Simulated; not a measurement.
# HfGa2: one candidate structure, part 2 of 2

Aim: relax HfGa2 from this start, structure reported for this formula (I4_1/amd, No. 141), and see where it ends.

DFT PBE, scalar-relativistic, plane waves, PAW. The steps go on from the part before.

## Step 4: Relaxing cell and atoms

File input.yaml:

```yaml
crystal:
  lattice:
    - [-2.0331845499, 2.0331845499, 12.8422237673]
    - [2.0331845499, -2.0331845499, 12.8422237673]
    - [2.0331845499, 2.0331845499, -12.8422237673]
  atoms:
    - { symbol: Hf, position: [0.0754957641, 0.0754957641, 0.0] }
    - { symbol: Hf, position: [0.8254957641, 0.3254957641, 0.5] }
    - { symbol: Hf, position: [0.6745042359, 0.1745042359, 0.5] }
    - { symbol: Hf, position: [0.9245042359, 0.9245042359, 0.0] }
    - { symbol: Ga, position: [0.2507181972, 0.2507181972, 0.0] }
    - { symbol: Ga, position: [0.0007181972, 0.5007181972, 0.5] }
    - { symbol: Ga, position: [0.4992818028, 0.9992818028, 0.5] }
    - { symbol: Ga, position: [0.7492818028, 0.7492818028, 0.0] }
    - { symbol: Ga, position: [0.4116002571, 0.4116002571, 0.0] }
    - { symbol: Ga, position: [0.1616002571, 0.6616002571, 0.5] }
    - { symbol: Ga, position: [0.3383997429, 0.8383997429, 0.5] }
    - { symbol: Ga, position: [0.5883997429, 0.5883997429, 0.0] }
basis:
  ecutwfc: 420
kpoints:
  mp_grid: { grid: [14, 14, 14] }
hamiltonian:
  xc: pbe
scf:
  occupations: { method: gaussian, width: 0.1 }
output:
  forces: true
  stress: true
  eigenvalues: true
relax:
  adjacent_minimum: "off"
  f_tol: 0.01
  max_steps: 80
  cell: { stress_tol: 0.05 }
```

Started as:

```
> dft run input.yaml --threads 4 --pin off --max-ram 10240MiB --backend cpu --events-out ev --progress --plain --runs-dir out
```

What it wrote:

```text
Warning: RAYON_NUM_THREADS=4 ignored (pool sized by the plan → 4); use --threads N
basis.fft_grid_basis auto: the FFT boxes are laid along the combinations [[1, 0, 1], [0, 1, 1], [0, 0, 1]] of the cell's own vectors, 4.066, 4.066 and 13.160 Å long. The dense box has 30×30×90 points. Along the cell's own vectors, as sized, it would have 90×90×90, 9.00 times as many. Of the 16 symmetry operations that the crystal satisfies within crystal.symmetry.tolerance (time reversal apart; of a slab, those that keep its plane) the dense box along the cell's own vectors carries 16, and the one as laid loses 12 of those. basis.fft_grid_basis: typed keeps the cell's own vectors: state it where this run's energies or levels are differenced outside the engine with another run's, or held beside a run that keeps those vectors.
Engine: dft, x86_64-unknown-linux-gnu
Pseudopotentials: kind: paw
Pseudopotential: Hf, paw, valence charge 26, recommended cutoff 420 eV (normal), Hf.paw
Pseudopotential: Ga, paw, valence charge 13, recommended cutoff 420 eV (normal), Ga.paw
Functional definition: PBE
  parameter kappa = 0.804
  parameter beta = 0.06672455060314922
  exchange = pbe_x(kappa = kappa, mu = beta*pi^2/3)
  correlation = pbe_c(beta = beta)
Crystal: 12 atoms, lattice volume = 212.351 Å³
Basis set: ecut = 420 eV, 4159 PW (Γ), FFT grids on a1+a3, a2+a3, a3, exchange–correlation on 60×60×180 points (8 copies of the dense FFT grid, shifted against one another)
Bands: 125, of which v1, the nominal top of the filled ones, is band 104 counted from 1 (103 counted from 0)
Symmetry: 16 space group operations
Space group: I41/amd (ITA 141), of the structure as read, at distance tolerance 6.0e-5 Å
k-points: 244 of 2744
Non-local potential: Hf, projectors of the file, l = 0: 3, l = 1: 2, l = 2: 2, l = 3: 3
Non-local potential: Ga, projectors of the file, l = 0: 2, l = 1: 2, l = 2: 3, l = 3: 1
PAW form: soft (Blöchl's): semilocal exchange-correlation on the pseudo side does not see the compensation charge
PAW one-centre angular grid: Hf, 590 points (default); XC on 64 Gauss nodes
PAW one-centre angular grid: Ga, 590 points (default); XC on 64 Gauss nodes
Initial density: superposition of atomic densities (neutral atoms: chi_scale 0, normalization atom), corrected by the library's trained network
Initial wavefunctions: pseudopotential atomic-orbital guess
Functional: x = pbe(κ = 0.804, μ = 0.2195149727645171), c = pbe(β = 0.06672455060314922)
SCF iter   1: F=—  HF=-93155.018295 eV  |F-HF|=—  |Δ(HF+E_count)|=         —  Δρ=2.61e-3  dr2=1.64e-2  ethr=1.77e-3  ⟨swp⟩=5.6  Hψ=97507  notcnv=0  defer=305
preconditioner: auto → Kerker (q_TF=auto, 2.719 Å⁻¹)  [metal: Δε(μ)=0.002 eV  Ē_g=16.774 eV  σ=0.100 eV  W_gap=0.01  n_scr=78 (ndim 8)  ℏωp=36.0 eV  f_vac=0.000  D(μ)=4.46/eV (n_scr^D=22)]
SCF iter   2: F=—  HF=-93155.018313 eV  |F-HF|=—  |Δ(HF+E_count)|=   1.85e-5  Δρ=1.65e-3  dr2=7.63e-3  ethr=7.89e-6  ⟨swp⟩=2.0  Hψ=39842  notcnv=0  defer=362
SCF iter   3: F=—  HF=-93155.017906 eV  |F-HF|=—  |Δ(HF+E_count)|=   4.07e-4  Δρ=3.08e-4  dr2=2.96e-4  ethr=3.67e-6  ⟨swp⟩=2.0  Hψ=38862  notcnv=0  defer=362
SCF iter   4: F=—  HF=-93155.017661 eV  |F-HF|=—  |Δ(HF+E_count)|=   2.45e-4  Δρ=2.62e-4  dr2=1.58e-4  ethr=1.43e-7  ⟨swp⟩=2.0  Hψ=52528  notcnv=0  defer=362
SCF iter   5: F=—  HF=-93155.017625 eV  |F-HF|=—  |Δ(HF+E_count)|=   3.66e-5  Δρ=5.46e-5  dr2=1.54e-5  ethr=7.60e-8  ⟨swp⟩=2.0  Hψ=38857  notcnv=0  defer=362
SCF iter   6: F=—  HF=-93155.017719 eV  |F-HF|=—  |Δ(HF+E_count)|=   9.39e-5  Δρ=3.83e-5  dr2=2.74e-6  ethr=7.39e-9  ⟨swp⟩=2.0  Hψ=48617  notcnv=0  defer=362
SCF iter   7: F=—  HF=-93155.017718 eV  |F-HF|=—  |Δ(HF+E_count)|=   5.31e-7  Δρ=1.99e-5  dr2=1.31e-6  ethr=1.32e-9  ⟨swp⟩=2.0  Hψ=52513  notcnv=0  defer=362
SCF iter   8: F=—  HF=-93155.017718 eV  |F-HF|=—  |Δ(HF+E_count)|=   1.61e-7  Δρ=4.96e-6  dr2=1.01e-7  ethr=6.30e-10  ⟨swp⟩=2.0  Hψ=48613  notcnv=0  defer=362
SCF iter   9: F=-93155.017718 eV  HF=-93155.017718 eV  |F-HF|=8.67e-9  |Δ(HF+E_count)|=   8.72e-9  Δρ=1.69e-6  dr2=8.43e-9  ethr=4.81e-11  ⟨swp⟩=9.2  Hψ=134664  notcnv=0
SCF 1 converged in 9 iterations: F = -93155.017718 eV  dr2 = 8.43e-9
relax step   1: F+E_penalty+E_count = -93155.01771801 eV  Δ(F+E_penalty+E_count) = +0.000e0 eV  max|allowed force component| = 7.203e-3 eV/Å  Δτ_max = 0.0000 Å  P = -0.220 GPa  Ω = 212.351 Å³  (9 SCF iters, dr2 threshold 1.00e-7 eV, accepted)
[... 14 lines left out ...]
relax step   2: F+E_penalty+E_count = -93155.01688515 eV  Δ(F+E_penalty+E_count) = +8.329e-4 eV  max|allowed force component| = 5.270e-2 eV/Å  Δτ_max = 0.0059 Å  P = +0.406 GPa  Ω = 211.007 Å³  energy of the carried Pulay correction = +4.641e-4 eV  (7 SCF iters, dr2 threshold 3.37e-7 eV, rejected (line search))
[... 16 lines left out ...]
relax step   3: F+E_penalty+E_count = -93155.01846824 eV  Δ(F+E_penalty+E_count) = -7.502e-4 eV  max|allowed force component| = 4.230e-3 eV/Å  Δτ_max = 0.0019 Å  P = +0.008 GPa  Ω = 211.862 Å³  energy of the carried Pulay correction = +1.683e-4 eV  (11 SCF iters, accepted)
[... 9 lines left out ...]
relax step   4: F+E_penalty+E_count = -93155.01831317 eV  Δ(F+E_penalty+E_count) = +1.551e-4 eV  max|allowed force component| = 4.216e-3 eV/Å  Δτ_max = 0.0000 Å  P = +0.009 GPa  Ω = 211.862 Å³  stress off target by 1.60e-2 GPa  SCF on the basis re-selected at this cell (its energy is not comparable with the rows above)  (5 SCF iters)
basis re-selected at this cell: Δ(F+E_penalty+E_count) = +1.551e-4 eV, ΔP = +0.000 GPa vs the last step (what re-selecting the basis moved, of the pressure what is left beyond the Pulay correction that the steps carried, after the strain that the cell walked since its last selection, with what the two solves' SCF thresholds leave and, on support functions, any second-order correction that the steps lacked; it is no measure of the basis error at this ecutwfc). This SCF's stress stands 1.60e-2 GPa from its target on what of the cell is left free (relax.cell.stress_tol is 5.00e-2 GPa) and its largest allowed force component is 4.22e-3 eV/Å (relax.f_tol is 1.00e-2 eV/Å): within both
SCF converged after 5 iterations
Free energy (F): -93155.018313 eV
Harris-Foulkes:  -93155.018313 eV  (|F-HF|=2.91e-11)
Internal energy: -93154.996229 eV  (E = F + TS)
E sigma→0 (E₀):  -93155.007271 eV
Entropy (-TS):   -0.022084 eV (-1.840 meV/atom)
Fermi energy:    15.736538 eV
--- Per-component energies (eV) ---
  E_band       = 10.209376
  E_kinetic    = 2623.824654
  E_local      = -34682.637469  (includes V_loc(G=0)·N_el)
  E_nonlocal   = -1596.727100
  E_hartree    = 16381.615866
  E_xc         = -1758.978652
  E_vxc        = -1537.165403  (∫ρ·V_xc dr)
  E_paw        = -43600.433314  (= ΣΔE_a)
  E_vpaw       = 2439.683651  (= ΣTr[D̂ρ^β])
  E_aug_tail   = -0.000970  (compensation charges beyond the density's cutoff)
  E_ewald      = -30521.659244
  E_smearing   = -0.022084  (= −TS)
  E_closure    = -0.000000  (closes the sum)
  Σ components = -93155.018313   (vs F -93155.018313, Δ=0.00e0)
--- Forces (eV/Å), atoms counted from 1 ---
  atom   1  Hf     0.00000000     0.00000000    -0.00257730
  atom   2  Hf     0.00000000     0.00000000    -0.00257730
  atom   3  Hf    -0.00000000     0.00000000     0.00257730
  atom   4  Hf    -0.00000000    -0.00000000     0.00257730
  atom   5  Ga     0.00000000    -0.00000000     0.00149098
  atom   6  Ga     0.00000000     0.00000000     0.00149098
  atom   7  Ga    -0.00000000     0.00000000    -0.00149098
  atom   8  Ga     0.00000000     0.00000000    -0.00149098
  atom   9  Ga     0.00000000    -0.00000000     0.00421638
  atom  10  Ga     0.00000000     0.00000000     0.00421638
  atom  11  Ga    -0.00000000    -0.00000000    -0.00421638
  atom  12  Ga     0.00000000    -0.00000000    -0.00421638
  max |Σ_I F_I| component: 6.94e-18 eV/Å
--- Stress (GPa, compression-positive) ---
        0.016045       0.000000      -0.000000
        0.000000       0.016045      -0.000000
       -0.000000      -0.000000      -0.006162
  P = ⅓ Tr σ = 0.0086 GPa (0.086 kbar)
--- Band table (eV; the first three rows and the last of 244) ---
  k-point 0: bands = ["-46.4398", "-46.4391", "-46.4255", "-46.4248", "-15.2228", "-15.1864", "-15.1653", "-15.1653", "-15.1570", "-15.1570", "-15.1283", "-15.1283", "-15.0491", "-15.0491", "-15.0353", "-14.9974", "0.6811", "0.6829", "0.7189", "0.7340", "0.7584", "0.7584", "0.8000", "0.8000", "0.8152", "0.8260", "0.8497", "0.8897", "0.8897", "0.8960", "0.9063", "0.9370", "0.9430", "0.9507", "0.9507", "0.9533", "0.9635", "0.9638", "0.9638", "0.9973", "0.9991", "0.9991", "1.0245", "1.0313", "1.0357", "1.0398", "1.0626", "1.0663", "1.0795", "1.0795", "1.0980", "1.1211", "1.1441", "1.1441", "1.1512", "1.1512", "3.5615", "3.5622", "3.5647", "3.5647", "3.5657", "3.5657", "3.5671", "3.5671", "3.5709", "3.5709", "3.5714", "3.5736", "3.5768", "3.5768", "3.5776", "3.5776", "3.5820", "3.5821", "3.5830", "3.5839", "3.5844", "3.5844", "3.5921", "3.5939", "3.5965", "3.5974", "3.6012", "3.6012", "4.7877", "5.5980", "6.1188", "8.5763", "8.8243", "11.5348", "12.4267", "12.4507", "13.5578", "13.6036", "13.6036", "13.7862", "13.7862", "13.8903", "14.0826", "14.8212", "14.8212", "14.8558", "14.8558", "15.2078", "15.8547", "16.5574", "16.9563", "17.0457", "17.2301", "17.2301", "17.8044", "17.9420", "18.2736", "18.2736", "18.4362", "18.7868", "19.0988", "19.4390", "19.7781", "19.7781", "19.8242", "19.8242", "19.8874", "19.9080", "20.6391"]
[... 3 lines left out ...]
--- Relaxed structure (3 steps of the walk, 2 accepted, 1 SCFs on fresh bases) ---
  F+E_penalty+E_count = -93155.01831317 eV   max|allowed force component| = 4.216e-3 eV/Å   (the final SCF, on the basis selected at the relaxed cell)
  cell:  # Å, volume = 211.8625 Å³
    - [-2.032955143480997, 2.032955143480997, 12.815584560778825]
    - [2.032955143480997, -2.032955143480997, 12.815584560778825]
    - [2.032955143480997, 2.032955143480997, -12.815584560778825]
  atoms:
    - { symbol: Hf, position: [0.07553011053504748, 0.07553011053504748, -1.2469324711869798e-36] }
    - { symbol: Hf, position: [0.8255301105350475, 0.3255301105350474, 0.5000000000000001] }
    - { symbol: Hf, position: [0.6744698894649525, 0.1744698894649525, 0.49999999999999994] }
    - { symbol: Hf, position: [0.9244698894649526, 0.9244698894649526, -1.807658691836931e-35] }
    - { symbol: Ga, position: [0.25074502069293436, 0.25074502069293436, -8.673397772014391e-36] }
    - { symbol: Ga, position: [0.00074502069293432, 0.5007450206929343, 0.49999999999999994] }
    - { symbol: Ga, position: [0.49925497930706575, 0.9992549793070657, 0.49999999999999994] }
    - { symbol: Ga, position: [0.7492549793070659, 0.7492549793070659, -1.842051514912199e-35] }
    - { symbol: Ga, position: [0.4116760525095483, 0.4116760525095483, -1.1295535019893799e-35] }
    - { symbol: Ga, position: [0.16167605250954836, 0.6616760525095483, 0.49999999999999994] }
    - { symbol: Ga, position: [0.3383239474904518, 0.8383239474904518, 0.49999999999999994] }
    - { symbol: Ga, position: [0.5883239474904517, 0.5883239474904517, -1.5058340422044478e-35] }
```

It took 4.4 min on 4 threads of Intel Xeon 6975P-C (Granite Rapids), shared host; peak memory 4.2 GiB.

Relaxation path:

| step | E - E(step 1) (eV/cell) | largest force component (eV/Å) | pressure (GPa) | volume (Å³) |
| --- | --- | --- | --- | --- |
| 1 | 0.0000 | 0.0072 | -0.22 | 212.35 |
| 2 | 0.0008 | 0.0527 | 0.41 | 211.01 |
| 3 | -0.0007 | 0.0042 | 0.01 | 211.86 |
| 4 | -0.0006 | 0.0042 | 0.01 | 211.86 |

Step 1 is the start. Step 4 repeats the geometry before it on a plane-wave basis chosen anew for that cell, so its energy need not be comparable with the rows above. Step 2 was tried and not accepted.

Lengths and angles in the start's conventional setting:

|  | before | after | change |
| --- | --- | --- | --- |
| a (Å) | 4.066 | 4.066 | 0.0 % |
| b (Å) | 4.066 | 4.066 | 0.0 % |
| c (Å) | 25.684 | 25.631 | -0.2 % |
| volume (Å³/atom) | 17.70 | 17.66 | -0.2 % |
| shortest distance (Å) | 2.769 | 2.769 | 0.0 % |
| space group (0.01 Å) | I4_1/amd | I4_1/amd | same |

The run keeps the 16 symmetry operations of the start, so it could not have lowered the symmetry.

## Step 5: A further run, with the input changed

File input.yaml:

```yaml
crystal:
  lattice:
    - [-2.0329551435, 2.0329551435, 12.8155845608]
    - [2.0329551435, -2.0329551435, 12.8155845608]
    - [2.0329551435, 2.0329551435, -12.8155845608]
  atoms:
    - { symbol: Hf, position: [0.0755301105, 0.0755301105, 0.0] }
    - { symbol: Hf, position: [0.8255301105, 0.3255301105, 0.5] }
    - { symbol: Hf, position: [0.6744698895, 0.1744698895, 0.5] }
    - { symbol: Hf, position: [0.9244698895, 0.9244698895, 0.0] }
    - { symbol: Ga, position: [0.2507450207, 0.2507450207, 0.0] }
    - { symbol: Ga, position: [0.0007450207, 0.5007450207, 0.5] }
    - { symbol: Ga, position: [0.4992549793, 0.9992549793, 0.5] }
    - { symbol: Ga, position: [0.7492549793, 0.7492549793, 0.0] }
    - { symbol: Ga, position: [0.4116760525, 0.4116760525, 0.0] }
    - { symbol: Ga, position: [0.1616760525, 0.6616760525, 0.5] }
    - { symbol: Ga, position: [0.3383239475, 0.8383239475, 0.5] }
    - { symbol: Ga, position: [0.5883239475, 0.5883239475, 0.0] }
basis:
  ecutwfc: 420
kpoints:
  mp_grid: { grid: [1, 1, 1] }
hamiltonian:
  xc: pbe
scf:
  occupations: { method: gaussian, width: 0.1 }
  max_iter: 80
output:
  forces: true
  eigenvalues: true
  stress: true
```

Started as:

```
> dft run input.yaml --threads 4 --pin off --max-ram 10240MiB --backend cpu --events-out ev --progress --plain --runs-dir out
```

What it wrote (excerpt; [...] marks lines left out):

```text
Warning: RAYON_NUM_THREADS=4 ignored (pool sized by the plan → 4); use --threads N
[...]
[... 4 set-up lines as earlier in the session ...]
[...]
Crystal: 12 atoms, lattice volume = 211.862 Å³
Basis set: ecut = 420 eV, 4119 PW (Γ), FFT grids on a1+a3, a2+a3, a3, exchange–correlation on 60×60×180 points (8 copies of the dense FFT grid, shifted against one another)
Bands: 125, of which v1, the nominal top of the filled ones, is band 104 counted from 1 (103 counted from 0)
[... 2 set-up lines as earlier in the session ...]
k-points: 1
[...]
SCF converged after 9 iterations
Free energy (F): -93140.912049 eV
[...]
E sigma→0 (E₀):  -93140.912048 eV
Entropy (-TS):   -0.000000 eV (-0.000 meV/atom)
Fermi energy:    15.559077 eV
[...]
--- Forces (eV/Å), atoms counted from 1 ---
  atom   1  Hf     0.00000000     0.00000000    -3.75409903
  atom   2  Hf    -0.00000000     0.00000000    -3.75409903
  atom   3  Hf     0.00000000     0.00000000     3.75409903
  atom   4  Hf    -0.00000000     0.00000000     3.75409903
  atom   5  Ga     0.00000000     0.00000000     0.22774989
  atom   6  Ga    -0.00000000     0.00000000     0.22774989
  atom   7  Ga     0.00000000     0.00000000    -0.22774989
  atom   8  Ga    -0.00000000    -0.00000000    -0.22774989
[...]
--- Stress (GPa, compression-positive) ---
       12.120786      -0.000000      -0.000000
       -0.000000      12.120786      -0.000000
       -0.000000      -0.000000     -18.887554
  P = ⅓ Tr σ = 1.7847 GPa (17.847 kbar)
--- Band table (eV) ---
[...]
```

Run time: 0.63 s. Hardware: 4 threads of Intel Xeon 6975P-C (Granite Rapids), shared host; peak memory 0.46 GiB.

## Step 6: Checking the result

This run ends as converged. It gives a largest force of 3.8 eV/Å, far from the sound run.

The suspect setting: kpoints.mp_grid.grid is [1, 1, 1]. One k-point can't sample the Brillouin zone of so small a cell.

The way back: set kpoints.mp_grid.grid to [14, 14, 14].

| run | ending | energy change | pressure (GPa) | gap (eV) | force (eV/Å) | cycles | time |
| --- | --- | --- | --- | --- | --- | --- | --- |
| step 4 | converged | 0 | 0.0 | 0.00 | 0.00 | - | 4.4 min |
| altered | converged | +1.18 eV/atom | 1.8 | 0.70 | 3.75 | 9 | 0.63 s |

Changing the k-point mesh moves the energy by +1.18 eV/atom, and the pressure goes from 0.0 to 1.8 GPa, a gap of 0.70 eV opens on the mesh and the largest force goes from 0.00 to 3.75 eV/Å. The energy is not variational in the mesh, so the sign tells nothing. A gap read on a mesh depends on which points the mesh holds, and a coarse mesh shifts the density too.

## Step 7: Results

What follows sums up all 2 parts. Changes of volume or cell count from the first structure of part 1.

Formation energies count from the elements, computed with the same settings in runs not shown here.

```
                          quantity                                                                       value
               cell (conventional)  a = 4.066 Å, b = 4.066 Å, c = 25.631 Å, α = 90.00°, β = 90.00°, γ = 90.00°
                       space group                                                          I4_1/amd (No. 141)
                            volume                                                               17.66 Å³/atom
                   gap on the mesh                                                                none (metal)
formation energy from the elements                                                              -0.450 eV/atom
```

In words: The space group stayed I4_1/amd, and from the first guess the volume went from 17.36 to 17.66 Å³/atom. With -0.45 eV/atom it lies under the elements, which doesn't yet make it stable against other compounds of them. Spin-orbit coupling is left out for Hf.

The gaps are Kohn-Sham values of a semilocal functional, not quasiparticle or optical gaps. Such gaps usually fall short of the measured ones.
